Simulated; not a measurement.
**Molecular dynamics of Li$_{7}$C$_{4}$O$_{12}$**

The input (input.yaml):

```yaml
crystal:
  lattice:
    - [-8.526486, 0.0, 0.0]
    - [0.0, -5.07195, 0.0]
    - [-2.65455, 0.0, 5.737081]
  atoms:
    - { symbol: Li, position: [0.8035, 0.5516, 0.8344] }
    - { symbol: Li, position: [0.1965, 0.5516, 0.6656] }
    - { symbol: Li, position: [0.1965, 0.4484, 0.1656] }
    - { symbol: Li, position: [0.8035, 0.4484, 0.3344] }
    - { symbol: C, position: [0.0, 0.9343, 0.25] }
    - { symbol: C, position: [0.0, 0.0657, 0.75] }
    - { symbol: O, position: [0.0, 0.6787, 0.25] }
    - { symbol: O, position: [0.0, 0.3213, 0.75] }
    - { symbol: O, position: [0.3541, 0.5635, 0.3127] }
    - { symbol: O, position: [0.6459, 0.5635, 0.1873] }
    - { symbol: O, position: [0.6459, 0.4365, 0.6873] }
    - { symbol: O, position: [0.3541, 0.4365, 0.8127] }
    - { symbol: Li, position: [0.3035, 0.0516, 0.8344] }
    - { symbol: Li, position: [0.6965, 0.0516, 0.6656] }
    - { symbol: Li, position: [0.6965, 0.9484, 0.1656] }
    - { symbol: C, position: [0.5, 0.4343, 0.25] }
    - { symbol: C, position: [0.5, 0.5657, 0.75] }
    - { symbol: O, position: [0.5, 0.1787, 0.25] }
    - { symbol: O, position: [0.5, 0.8213, 0.75] }
    - { symbol: O, position: [0.8541, 0.0635, 0.3127] }
    - { symbol: O, position: [0.1459, 0.0635, 0.1873] }
    - { symbol: O, position: [0.1459, 0.9365, 0.6873] }
    - { symbol: O, position: [0.8541, 0.9365, 0.8127] }
basis:
  ecutwfc: 420.0
kpoints:
  mp_grid: { grid: [2, 2, 2] }
hamiltonian:
  xc: pbe
scf:
  occupations: { method: fermi_dirac, width: 0.05 }
  lower_state_search: "off"
md:
  timestep: 1
  n_steps: 140
  ensemble: nvt_langevin
  temperature: 1500.0
  initial_velocities: maxwell_boltzmann
  seed: 106388
  friction: 0.005
```

Command:

```bash
$ dft run input.yaml --threads 1 --pin off --max-ram 3072MiB --backend cpu --events-out ev --progress --plain --runs-dir out
```

It starts from an unrelaxed structure (largest force component 1.63 eV/Å).

Output, in part (step lines):

```
md step     0: t =     0.00 fs  T =  1434.8 K  F+E_penalty+E_count = -9257.13658794 eV  E_kin = 4.265580 eV  (24 SCF iters)
md step     1: t =     1.00 fs  T =  1452.6 K  F+E_penalty+E_count = -9257.02923663 eV  E_kin = 4.318581 eV  (16 SCF iters)
md step     2: t =     2.00 fs  T =  1417.2 K  F+E_penalty+E_count = -9256.84214703 eV  E_kin = 4.213410 eV  (15 SCF iters)
md step     3: t =     3.00 fs  T =  1323.4 K  F+E_penalty+E_count = -9256.60042545 eV  E_kin = 3.934337 eV  (15 SCF iters)
md step     4: t =     4.00 fs  T =  1242.0 K  F+E_penalty+E_count = -9256.33319784 eV  E_kin = 3.692531 eV  (15 SCF iters)
md step     5: t =     5.00 fs  T =  1178.9 K  F+E_penalty+E_count = -9256.07023998 eV  E_kin = 3.504839 eV  (10 SCF iters)
md step     6: t =     6.00 fs  T =  1062.1 K  F+E_penalty+E_count = -9255.84010852 eV  E_kin = 3.157725 eV  (11 SCF iters)
md step     7: t =     7.00 fs  T =  1036.1 K  F+E_penalty+E_count = -9255.64526523 eV  E_kin = 3.080436 eV  (12 SCF iters)
[... lines left out ...]
md step   140: t =   140.00 fs  T =  1137.2 K  F+E_penalty+E_count = -9253.68110383 eV  E_kin = 3.380850 eV  (14 SCF iters)
```

The steps, from the saved trajectory:

```tsv
time (fs)	T (K)	potential energy less start (eV)
0.0	1435	0.000
4.0	1242	0.803
8.0	954	1.654
12.0	831	1.906
16.0	826	1.909
20.0	835	2.068
24.0	942	1.625
28.0	746	1.999
32.0	657	2.339
36.0	658	2.436
40.0	657	2.449
44.0	832	2.083
48.0	1073	1.602
52.0	1047	2.169
56.0	933	3.053
60.0	1034	2.910
64.0	1012	2.985
68.0	1045	3.008
72.0	1158	2.666
76.0	1075	3.077
80.0	1023	3.188
84.0	1132	3.103
88.0	1090	3.310
92.0	1144	3.409
96.0	1173	3.403
100.0	1255	3.275
104.0	1132	3.570
108.0	1012	3.809
112.0	1101	3.377
116.0	1153	3.149
120.0	1037	3.628
124.0	1209	3.056
128.0	1155	3.509
132.0	1134	3.753
136.0	1155	3.473
140.0	1137	3.455
```

All steps were run. The mean temperature of the second half is 25 % below the set value. A run of 0.14 ps of so small a system gives no equilibrium averages. Limits of this set-up: coarse k mesh, odd electron count without spin.

Mean squared displacements from the first frame to the last, about the centre of mass: Li 0.46 Å², C 0.06 Å², O 0.24 Å².

Last frame:

```xyz
23
Lattice="-8.5265 0.0000 0.0000 0.0000 -5.0720 0.0000 -2.6545 0.0000 5.7371" Properties=species:S:1:pos:R:3
Li -8.731 -2.838 4.323
Li -3.294 -3.072 4.097
Li -2.233 -2.317 1.648
Li -7.646 -2.383 1.455
C -0.778 -5.094 0.961
C -1.578 -0.567 3.963
O -1.361 -3.969 0.964
O -1.830 -1.842 3.729
O -4.059 -3.104 1.247
O -6.169 -2.766 0.332
O -7.177 -2.374 3.569
O -5.140 -2.679 4.388
Li -4.566 -0.299 4.087
Li -7.431 -0.569 3.467
Li -5.338 -4.462 0.702
C -5.029 -2.337 1.016
C -6.210 -3.135 3.986
O -5.163 -1.201 1.501
O -6.389 -4.374 4.209
O -8.080 -0.269 1.463
O -1.485 -1.151 0.522
O -2.676 -4.809 3.949
O -8.871 -5.458 4.420
```

Time of the run: 14 min on 1 thread of Intel(R) Xeon(R) Platinum 8488C (Sapphire Rapids), with other jobs on the host, peak memory 0.65 GiB.
